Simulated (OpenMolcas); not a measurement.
# Pt⁴⁺ among point charges: CASSCF and CASPT2 levels and susceptibility, part 2 of 2

How does a field of 5 point charges split the states of Pt⁴⁺, and what χT follows?

OpenMolcas 26.06; ANO-RCC-VDZP, DKH2, active space 6 electrons in 5 orbitals (5d), orbitals: per spin and parity. Surroundings: 5 point charges of -2 e arranged as a trigonal bipyramid (D3h), 2.34 Å from the ion, with the axial distance 2.714 Å.

## (7) CASPT2: IPEA 0.25, imaginary shift 0.1 (closed shells correlated: 4f 5s 5p)

Input file a.inp:

```
>>> COPY JOB001 $Project.JobIph
&CASPT2
Multistate=5 1 2 3 4 5
NoMult
Frozen=23
IPEA=0.25
Imaginary=0.1
MaxIter=60
WThr=0.0 0.3 0.05
PrWF=0.5
NoMix
>>> COPY JOB002 $Project.JobIph
&CASPT2
Multistate=45 1 2 3 4 5 6 7 8 9 10 11 12 13 14 15 16 17 18 19 20 21 22
23 24 25 26 27 28 29 30 31 32 33 34 35 36 37 38 39 40 41 42 43 44 45
NoMult
Frozen=23
IPEA=0.25
Imaginary=0.1
MaxIter=60
WThr=0.0 0.3 0.05
PrWF=0.5
NoMix
>>> COPY JOB003 $Project.JobIph
&CASPT2
Multistate=50 1 2 3 4 5 6 7 8 9 10 11 12 13 14 15 16 17 18 19 20 21 22
23 24 25 26 27 28 29 30 31 32 33 34 35 36 37 38 39 40 41 42 43 44 45 46
47 48 49 50
NoMult
Frozen=23
IPEA=0.25
Imaginary=0.1
MaxIter=60
WThr=0.0 0.3 0.05
PrWF=0.5
NoMix
```

On the command line:

```bash
$ OMP_NUM_THREADS=1 MOLCAS_MEM=1689 MOLCAS_PROJECT=a pymolcas a.inp > a.log
```

The program printed:

```text
Orbital specifications:
      -----------------------

      Symmetry species                           1
                                                 a
      Frozen orbitals                           23
      Inactive orbitals                         11
      Active orbitals                            5
      Secondary orbitals                        20
      Deleted orbitals                           0
      Number of basis functions                 59
Type of calculation                        SS-CASPT2
      Fock operator                              state-specific
      IPEA shift                                 0.25
      Real shift                                 0.00
      Imaginary shift                            0.10
      The input orbitals will be transformed to quasi-canonical
Reference energy:      -18400.9126696061
      E2 (Non-variational):      -0.2640426624
      Shift correction:          -0.0001085595
      E2 (Variational):          -0.2641512218
      Total energy:          -18401.1768208279
      Residual norm:              0.0000001097
      Reference weight:           0.95354
      Contributions to the CASPT2 correlation energy
      Active & Virtual Only:         -0.0675463474
      One Inactive Excited:          -0.1116796385
      Two Inactive Excited:          -0.0848166765
Reference energy:      -18400.9126696042
      E2 (Non-variational):      -0.2640427308
      Shift correction:          -0.0001085622
      E2 (Variational):          -0.2641512930
      Total energy:          -18401.1768208972
      Residual norm:              0.0000001095
      Reference weight:           0.95354
      Contributions to the CASPT2 correlation energy
      Active & Virtual Only:         -0.0675464739
      One Inactive Excited:          -0.1116795778
      Two Inactive Excited:          -0.0848166791
::    CASPT2 Root  1     Total energy: -18401.17682083
::    CASPT2 Root  2     Total energy: -18401.17682090
::    CASPT2 Root  3     Total energy: -18401.16686449
::    CASPT2 Root  4     Total energy: -18401.16635412
::    CASPT2 Root  5     Total energy: -18401.16461793
Orbital specifications:
      -----------------------

      Symmetry species                           1
                                                 a
      Frozen orbitals                           23
      Inactive orbitals                         11
      Active orbitals                            5
      Secondary orbitals                        20
      Deleted orbitals                           0
      Number of basis functions                 59
Type of calculation                        SS-CASPT2
      Fock operator                              state-specific
      IPEA shift                                 0.25
      Real shift                                 0.00
      Imaginary shift                            0.10
      The input orbitals will be transformed to quasi-canonical
Reference energy:      -18400.8285444110
      E2 (Non-variational):      -0.2663622762
      Shift correction:          -0.0001001312
      E2 (Variational):          -0.2664624074
      Total energy:          -18401.0950068184
      Residual norm:              0.0000004930
      Reference weight:           0.95388
      Contributions to the CASPT2 correlation energy
      Active & Virtual Only:         -0.0676484704
      One Inactive Excited:          -0.1139593537
      Two Inactive Excited:          -0.0847544521
Reference energy:      -18400.8255779588
      E2 (Non-variational):      -0.2674931289
      Shift correction:          -0.0001035765
      E2 (Variational):          -0.2675967053
      Total energy:          -18401.0931746641
      Residual norm:              0.0000006128
      Reference weight:           0.95311
      Contributions to the CASPT2 correlation energy
      Active & Virtual Only:         -0.0665646756
      One Inactive Excited:          -0.1182211032
      Two Inactive Excited:          -0.0827073500
::    CASPT2 Root  1     Total energy: -18401.09500682
::    CASPT2 Root  2     Total energy: -18401.09317466
::    CASPT2 Root  3     Total energy: -18401.09317468
::    CASPT2 Root  4     Total energy: -18401.09074035
::    CASPT2 Root  5     Total energy: -18401.09073302
::    CASPT2 Root  6     Total energy: -18401.08729794
::    CASPT2 Root  7     Total energy: -18401.08733414
::    CASPT2 Root  8     Total energy: -18401.08815022
::    CASPT2 Root  9     Total energy: -18401.08808994
::    CASPT2 Root 10     Total energy: -18401.08173170
::    CASPT2 Root 11     Total energy: -18401.08166858
::    CASPT2 Root 12     Total energy: -18401.08840374
::    CASPT2 Root 13     Total energy: -18401.08840395
::    CASPT2 Root 14     Total energy: -18401.08133839
::    CASPT2 Root 15     Total energy: -18401.07908673
::    CASPT2 Root 16     Total energy: -18401.07908650
::    CASPT2 Root 17     Total energy: -18401.07778252
::    CASPT2 Root 18     Total energy: -18401.07782437
::    CASPT2 Root 19     Total energy: -18401.07669611
::    CASPT2 Root 20     Total energy: -18401.07671483
::    CASPT2 Root 21     Total energy: -18401.07746222
::    CASPT2 Root 22     Total energy: -18401.07032802
::    CASPT2 Root 23     Total energy: -18401.07023912
::    CASPT2 Root 24     Total energy: -18401.07042815
::    CASPT2 Root 25     Total energy: -18401.07054792
::    CASPT2 Root 26     Total energy: -18401.06454082
::    CASPT2 Root 27     Total energy: -18401.06472675
::    CASPT2 Root 28     Total energy: -18401.06468955
::    CASPT2 Root 29     Total energy: -18401.06131288
::    CASPT2 Root 30     Total energy: -18401.06131303
Orbital specifications:
      -----------------------

      Symmetry species                           1
                                                 a
      Frozen orbitals                           23
      Inactive orbitals                         11
      Active orbitals                            5
      Secondary orbitals                        20
      Deleted orbitals                           0
      Number of basis functions                 59
Type of calculation                        SS-CASPT2
      Fock operator                              state-specific
      IPEA shift                                 0.25
      Real shift                                 0.00
      Imaginary shift                            0.10
      The input orbitals will be transformed to quasi-canonical
Reference energy:      -18400.7880679971
      E2 (Non-variational):      -0.2679702954
      Shift correction:          -0.0001023279
      E2 (Variational):          -0.2680726233
      Total energy:          -18401.0561406204
      Residual norm:              0.0000003531
      Reference weight:           0.95334
      Contributions to the CASPT2 correlation energy
      Active & Virtual Only:         -0.0673187304
      One Inactive Excited:          -0.1171408014
      Two Inactive Excited:          -0.0835107636
Reference energy:      -18400.7880679971
      E2 (Non-variational):      -0.2678498808
      Shift correction:          -0.0001021556
      E2 (Variational):          -0.2679520363
      Total energy:          -18401.0560200334
      Residual norm:              0.0000003526
      Reference weight:           0.95338
      Contributions to the CASPT2 correlation energy
      Active & Virtual Only:         -0.0673149061
      One Inactive Excited:          -0.1170236674
      Two Inactive Excited:          -0.0835113073
::    CASPT2 Root  1     Total energy: -18401.05614062
::    CASPT2 Root  2     Total energy: -18401.05602003
::    CASPT2 Root  3     Total energy: -18401.05099519
::    CASPT2 Root  4     Total energy: -18401.05099541
::    CASPT2 Root  5     Total energy: -18401.05010384
::    CASPT2 Root  6     Total energy: -18401.05002806
::    CASPT2 Root  7     Total energy: -18401.05220109
::    CASPT2 Root  8     Total energy: -18401.04310063
::    CASPT2 Root  9     Total energy: -18401.04314331
::    CASPT2 Root 10     Total energy: -18401.04692199
::    CASPT2 Root 11     Total energy: -18401.04692343
::    CASPT2 Root 12     Total energy: -18401.04000479
::    CASPT2 Root 13     Total energy: -18401.04018779
::    CASPT2 Root 14     Total energy: -18401.03893707
::    CASPT2 Root 15     Total energy: -18401.03893712
::    CASPT2 Root 16     Total energy: -18401.03529523
::    CASPT2 Root 17     Total energy: -18401.03959407
::    CASPT2 Root 18     Total energy: -18401.03965838
::    CASPT2 Root 19     Total energy: -18401.03849956
::    CASPT2 Root 20     Total energy: -18401.03822324
::    CASPT2 Root 21     Total energy: -18401.03253248
::    CASPT2 Root 22     Total energy: -18401.03244225
::    CASPT2 Root 23     Total energy: -18401.02498789
::    CASPT2 Root 24     Total energy: -18401.02205082
::    CASPT2 Root 25     Total energy: -18401.02205120
::    CASPT2 Root 26     Total energy: -18401.01876646
::    CASPT2 Root 27     Total energy: -18401.01882117
::    CASPT2 Root 28     Total energy: -18401.00764277
::    CASPT2 Root 29     Total energy: -18400.99456303
::    CASPT2 Root 30     Total energy: -18400.99450393
```

This run took 19 s in all on 1 thread of Arm Neoverse V2, shared host.

SS-CASPT2: lowest energy less the reference's lowest, -0.2642 hartree; reference weights 0.944 to 0.954.

Spin-free states, with their symmetry labels:

```tsv
state	degeneracy	E (cm-1)	free-ion L (%)
5E	2	0	D (100)
5E	2	2241	D (100)
5A1	1	2678	D (100)
3A2	1	17956	H (73)
3E	2	18358	H (100)
3E	2	18893	H (93)
3E	2	19405	P (67)
3A2	1	19461	H (73)
3A1	1	19474	H (74)
3E	2	19644	H (87)
3E	2	20877	H (100)
3A2	1	20956	P (38)
3E	2	21450	F (54)
3A2	1	21727	G (53)
3A1	1	21736	G (55)
3A2	1	21807	P (52)
3E	2	21973	F (67)
3E	2	23337	G (67)
3A2	1	23372	G (46)
3A1	1	23392	G (43)
3E	2	24606	G (100)
3A1	1	24643	G (100)
3E	2	25351	G (67)
1E	2	26499	I (76)
```

With spin-orbit coupling:

| E (cm-1) | Degeneracy | Label | 2S+1 | g |
| --- | --- | --- | --- | --- |
| 0 | 2 | E | 5 | 0.00 0.00 5.75 |
| 49 | 1 | A1 | 5 |  |
| 62 | 2 | E | 5 | 0.00 0.00 2.75 |
| 300 | 1 | A1 | 5 |  |
| 300 | 1 | A2 | 5 |  |
| 1060 | 2 | E | 5 | 0.00 0.00 11.45 |
| 6410 | 2 | E | 5 | 0.00 0.00 4.03 |
| 7150 | 2 | E | 5 | 0.00 0.00 5.54 |
| 7750 | 1 | A1 | 5 |  |
| 7810 | 1 | A2 | 5 |  |
| 8700 | 1 | A1 | 5 |  |
| 8710 | 1 | A2 | 5 |  |
| 9060 | 2 | E | 5 | 0.00 0.00 2.00 |
| 9830 | 2 | E | 5 | 0.00 0.00 6.08 |
| 12350 | 2 | E | 5 | 0.00 0.00 2.87 |
| 12480 | 1 | A1 | 5 |  |
| 12900 | 1 | A2 | 5 |  |
| 17300 | 1 | A1 | 3 |  |
| 17900 | 2 | E | 3 | 0.00 0.00 1.91 |
| 18120 | 2 | E | 3 | 0.00 0.00 8.57 |
| 18560 | 2 | E | 3 | 0.00 0.00 3.99 |
| 19570 | 1 | A1 | 3 |  |
| 19570 | 1 | A2 | 3 |  |
| 22960 | 2 |  | 3 | 0.00 0.00 13.70 |

Powder χT (cm³ K/mol): 1.15 at 2 K, 1.33 at 5 K, 1.64 at 10 K, 2.26 at 20 K, 3.61 at 50 K, 4.36 at 100 K, 4.63 at 150 K, 4.77 at 200 K, 4.84 at 250 K, 4.89 at 300 K.

## (8) The methods side by side

A. CASSCF
B. SS-CASPT2, IPEA 0.25, imaginary shift 0.1 (closed shells correlated: 4f 5s 5p)

```tsv
method	ground state	first state of that spin (cm-1)	first gap with spin-orbit (cm-1)	χT at 300 K
A	5E	5E 2208	21.3	5.01
B	5E	5E 2241	48.9	4.89
```

## (9) Outcome

This closing draws on all 2 parts.

```
                                            quantity                                                                           value
                                              method  SS-CASPT2, IPEA 0.25, imaginary shift 0.1 (closed shells correlated: 4f 5s 5p)
                              spin-free ground state                                                  5E, 2-fold in its orbital part
first state of the same spin within the active space                                                                 5E at 2240 cm⁻¹
                                        lowest level                                                  2-fold E, g = 0.00, 0.00, 5.75
                                          next level                                                                       48.9 cm⁻¹
                                         χT at 300 K                                                                  4.89 cm³ K/mol
                           effective moment at 300 K                                                                         6.26 μB
```

Cost by method:

```tsv
method	time of its own steps	time with the reference
A. CASSCF	23 s	23 s
B. SS-CASPT2, IPEA 0.25, imaginary shift 0.1, +4f 5s 5p	19 s	42 s
```

Times are of one thread on a shared host.

In words: The spin-free ground state (5E) comes to 100 % from free-ion D terms and keeps the highest spin of the shell. χT at 300 K is 4.89, against 3.01 cm³ K/mol for the spin alone, so orbital moment adds to it. An active space of the d shell alone favours high spin; real ions in strong fields can be low spin. CASPT2 does not keep the components of a term degenerate, and the means are used. The field of point charges can differ much from that of real complexes. With metal d orbitals alone active, the gaps between spin states are rough; where two lie within a few thousand cm-1, their order is open. Point charges carry no covalency, so the field is a model and not that of real ligands.
